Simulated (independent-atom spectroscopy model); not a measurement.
# LuBi2BrO4: what X-rays and electrons would show

Aim: from the formula and density of LuBi2BrO4, work out its electron mean free paths, its fluorescence spectrum, its attenuation of X-rays and its X-ray refractive index.

The numbers are computed with independent-atom spectroscopy model (version 2): independent atoms, textbook formulas over atomic cross sections; no chemical shifts or fine structure; level and line energies, yields and scattering factors come from tables.

### 1 Composition and density

- formula: LuBi2BrO4
- density: 9.095 g/cm³ (from a deposited cell)
- molar mass: 736.83 g/mol
- atoms per volume: 59.5 per nm³

```tsv
element	atoms (%)	mass (%)
Lu	12.5	23.7
Bi	25.0	56.7
Br	12.5	10.8
O	50.0	8.7
```

### 2 How far electrons travel

Model: electron mean free paths: inelastic by TPP-2M with the stated gap parameter, elastic and transport from Dirac partial-wave cross sections of free atoms, attenuation length as the inelastic path times 1 - 0.738 albedo.

Settings:

```json
{
  "elements": ["Lu", "Bi", "Br", "O"],
  "counts": [1, 2, 1, 4],
  "density": 9.095,
  "electron_energy": [200.0, 500.0, 700.0, 804.0, 956.0, 1200.0, 2000.0, 10000.0],
  "valence_electrons": 50,
  "tpp_gap_parameter": 0.0
}
```

Units: density in g/cm³, electron_energy in eV, tpp_gap_parameter in eV.

Values from the result record (blanks as "-"):

```text
{
  "status": "converged",
  "inelastic [nm]": [0.60597, 1.047, 1.323, 1.4617, 1.6598, 1.9681, 2.9212, 10.914],
  "elastic [nm]": [0.39877, 0.68663, 0.83192, 0.89778, 0.98727, 1.1181, 1.4818, 3.8321],
  "transport [nm]": [1.7312, 2.8887, 3.6311, 4.0882, 4.7289, 5.9038, 10.201, 86.647],
  "albedo": [0.25927, 0.26602, 0.26705, 0.26338, 0.2598, 0.25001, 0.22261, 0.11187],
  "attenuation_length [nm]": [0.49002, 0.84143, 1.0622, 1.1776, 1.3416, 1.6049, 2.4413, 10.013],
  "plasmon_energy [eV]": 22.624
}
```

```tsv
energy (eV)	inelastic (nm)	elastic (nm)	transport (nm)	3 × attenuation length (nm)
200.0	0.606	0.399	1.73	1.47
500.0	1.05	0.687	2.89	2.52
700.0	1.32	0.832	3.63	3.19
804.0	1.46	0.898	4.09	3.53
956.0	1.66	0.987	4.73	4.02
1200	1.97	1.12	5.90	4.81
2000	2.92	1.48	10.2	7.32
10000	10.9	3.83	86.6	30.0
```

### 3 XRF spectrum

Model: primary fluorescence of a thick sample under monochromatic X-rays (Sherman equation, cascade cross sections of xraylib); no secondary enhancement or detector response; lines over 1 keV and 0.3 percent, close pairs merged; depth is the 1/e depth of the way in and out.

Settings:

```json
{
  "elements": ["Lu", "Bi", "Br", "O"],
  "counts": [1, 2, 1, 4],
  "density": 9.095,
  "photon_energy": 17.479,
  "incidence_angle": 60,
  "take_off_angle": 40
}
```

Units: density in g/cm³, photon_energy in keV, incidence_angle in degrees, take_off_angle in degrees.

Values from the result record (blanks as "-"):

```text
{
  "status": "converged",
  "line_element": ["Bi", "Bi", "Lu", "Lu", "Lu", "Lu", "Lu", "Lu", "Bi", "Lu", "Lu", "Bi", "Bi", "Bi", "Br", "Bi", "Bi", "Bi", "Bi", "Bi", "Br", "Br", "Bi", "Bi", "Bi"],
  "line_name": ["Ma1+2", "Mb", "Ll", "La1+2", "Lb4", "Lb1", "Lb3", "Lb2+15", "Ll", "Lg1", "Lg2+3", "La2", "La1", "Ln", "Ka1+2", "Lb6", "Lb4", "Lb2+15", "Lb1", "Lb3", "Kb1+3", "Kb2", "Lg1", "Lg2", "Lg3"],
  "line_energy [keV]": [2.4222, 2.5252, 6.7529, 7.6504, 8.6069, 8.7092, 8.8468, 9.0481, 9.4195, 10.144, 10.49, 10.731, 10.839, 11.712, 11.908, 12.48, 12.691, 12.976, 13.024, 13.211, 13.29, 13.469, 15.248, 15.582, 15.709],
  "line_intensity [% of strongest]": [2.2761, 1.3926, 0.45099, 12.759, 1.7566, 10.1, 2.4056, 2.935, 5.1479, 1.9584, 1.0737, 11.185, 100.0, 1.8659, 48.495, 1.7575, 6.2182, 27.058, 79.629, 7.0269, 8.636, 0.49552, 14.754, 1.544, 1.8324],
  "line_depth [um]": [0.4772, 0.51324, 2.0117, 2.5528, 3.1452, 3.2087, 3.2938, 3.4177, 3.0545, 3.459, 3.3557, 3.4798, 3.535, 3.8243, 3.9215, 4.1998, 4.3001, 4.4338, 4.4557, 4.5418, 4.5778, 3.484, 3.9952, 4.1283, 4.1781]
}
```

Spectrum (XRF), without widths or background.

```
 Bi Mα1+2 2.422      2.28 #
    Bi Mβ 2.525      1.39 
    Lu Lℓ 6.753     0.451 
 Lu Lα1+2 7.650      12.8 ####
   Lu Lβ4 8.607      1.76 #
   Lu Lβ1 8.709      10.1 ###
   Lu Lβ3 8.847      2.41 #
Lu Lβ2+15 9.048      2.93 #
    Bi Lℓ 9.419      5.15 ##
   Lu Lγ1 10.14      1.96 #
 Lu Lγ2+3 10.49      1.07 
   Bi Lα2 10.73      11.2 ####
   Bi Lα1 10.84       100 ################################
    Bi Lη 11.71      1.87 #
 Br Kα1+2 11.91      48.5 ################
   Bi Lβ6 12.48      1.76 #
   Bi Lβ4 12.69      6.22 ##
Bi Lβ2+15 12.98      27.1 #########
   Bi Lβ1 13.02      79.6 #########################
   Bi Lβ3 13.21      7.03 ##
 Br Kβ1+3 13.29      8.64 ###
   Br Kβ2 13.47     0.496 
   Bi Lγ1 15.25      14.8 #####
   Bi Lγ2 15.58      1.54 
   Bi Lγ3 15.71      1.83 #
```
(% of the strongest)

### 4 How far X-rays get

Model: mass attenuation by the mixture rule over the Elam, Ravel and Sieber tables (photoabsorption, coherent and incoherent scattering); narrow-beam half-value layer.

Settings:

```json
{
  "elements": ["Lu", "Bi", "Br", "O"],
  "counts": [1, 2, 1, 4],
  "density": 9.095,
  "photon_energy": [3.14, 7.26, 17.48, 59.54, 80, 81.2, 100, 356, 511, 661.7]
}
```

Units: density in g/cm³, photon_energy in keV.

Values from the result record (blanks as "-"):

```text
{
  "status": "converged",
  "mass_attenuation [cm^2/g]": [1535.5, 231.53, 99.341, 4.1284, 3.2755, 3.1545, 4.2996, 0.23973, 0.13744, 0.10063],
  "half_value_layer [mm]": [0.00049633, 0.0032917, 0.0076717, 0.18461, 0.23267, 0.2416, 0.17725, 3.1791, 5.5453, 7.5736],
  "photo_share [%]": [99.447, 97.665, 97.659, 87.722, 89.145, 88.92, 93.551, 59.441, 42.766, 32.233],
  "coherent_share [%]": [0.5521, 2.3151, 2.2641, 9.6927, 7.5709, 7.6712, 3.9739, 7.2252, 6.3481, 5.2701],
  "incoherent_share [%]": [0.001366, 0.01944, 0.076791, 2.5853, 3.2841, 3.4091, 2.4753, 33.333, 50.886, 62.496]
}
```

Linear coefficient and transmission through 1 mm:

```tsv
energy (keV)	μ/ρ (cm²/g)	μ (1/cm)	half-value layer (mm)	through 1 mm
3.140	1540	14000	4.96e-04	< 1e-13
7.260	232	2110	0.00329	< 1e-13
17.48	99.3	904	0.00767	< 1e-13
59.54	4.13	37.5	0.185	0.023
80.00	3.28	29.8	0.233	0.051
81.20	3.15	28.7	0.242	0.057
100.0	4.30	39.1	0.177	0.020
356.0	0.240	2.18	3.18	0.80
511.0	0.137	1.25	5.55	0.88
661.7	0.101	0.915	7.57	0.91
```

### 5 Optical constants in the X-ray range

Model: refractive index n = 1 - delta + i beta from Henke atomic scattering factors, independent atoms (rough under about 100 eV); 1/e length of the intensity, critical angle sqrt(2 delta) where beta is under 0.3 delta.

Settings:

```json
{
  "elements": ["Lu", "Bi", "Br", "O"],
  "counts": [1, 2, 1, 4],
  "density": 9.095,
  "photon_energy": [861.0, 2293.2, 6930.3, 12398.4, 14500.0, 17479.3]
}
```

Units: density in g/cm³, photon_energy in eV.

Values from the result record (blanks as "-"):

```text
{
  "status": "converged",
  "delta": [0.0013458, 0.00021982, 3.1108e-05, 9.4986e-06, 6.9983e-06, 4.9575e-06],
  "beta": [0.00064344, 6.5519e-05, 3.3857e-06, 6.9028e-07, 7.245e-07, 5.0164e-07],
  "attenuation_length [um]": [0.17809, 0.65667, 4.2049, 11.528, 9.3918, 11.252],
  "critical_angle [deg]": ["-", 1.2014, 0.45193, 0.24973, 0.21436, 0.18041],
  "electron_density [1/A^3]": 2.2595
}
```

As a table, with the wavelength and the ratio β/δ:

```tsv
energy (eV)	λ (nm)	δ	β	β/δ	1/e length (μm)
861.00	1.440	0.00135	6.43e-04	0.48	0.178
2293.2	0.5407	2.20e-04	6.55e-05	0.30	0.657
6930.3	0.1789	3.11e-05	3.39e-06	0.11	4.20
12398	0.1000	9.50e-06	6.90e-07	0.073	11.5
14500	0.08551	7.00e-06	7.25e-07	0.10	9.39
17479	0.07093	4.96e-06	5.02e-07	0.10	11.3
```

### 6 What came out

```
                               quantity                 value
             inelastic path at 956.0 eV               1.66 nm
               attenuation length there               1.34 nm
           free-electron plasmon energy               22.6 eV
            strongest fluorescence line     Bi Lα1, 10.84 keV
                     depth of that line               3.54 μm
half-value layer at 3.140 and 661.7 keV  4.96e-04 and 7.57 mm
                       δ, β at 17479 eV    4.96e-06, 5.02e-07
                 1/e length at 17479 eV               11.3 μm
                   critical angle there                0.180°
```

**Reading.** Three attenuation lengths at 956.0 eV make 4.0 nm, the depth that gives 95 % of the signal at normal exit. Above that the inelastic path grows about as energy to the power 0.80. With the gap parameter at zero the paths are too short if the compound is an insulator. The strongest feature of the fluorescence is Bi Lα1 at 10.84 keV. With 25 % of the atoms, Bi carries 74 % of the listed signal. O shows nothing within the model's range and threshold. Bi Lβ3 and Br Kβ1+3 lie only 79 eV apart and may overlap. Compton scattering overtakes photoabsorption between 356.0 and 511.0 keV. μ/ρ rises across an edge between 81.2 and 100 keV. An edge falls between 12400 and 14500 eV, where β grows with energy instead of falling. Bonding is absent from the model, so shifts and fine structure near edges are missing.
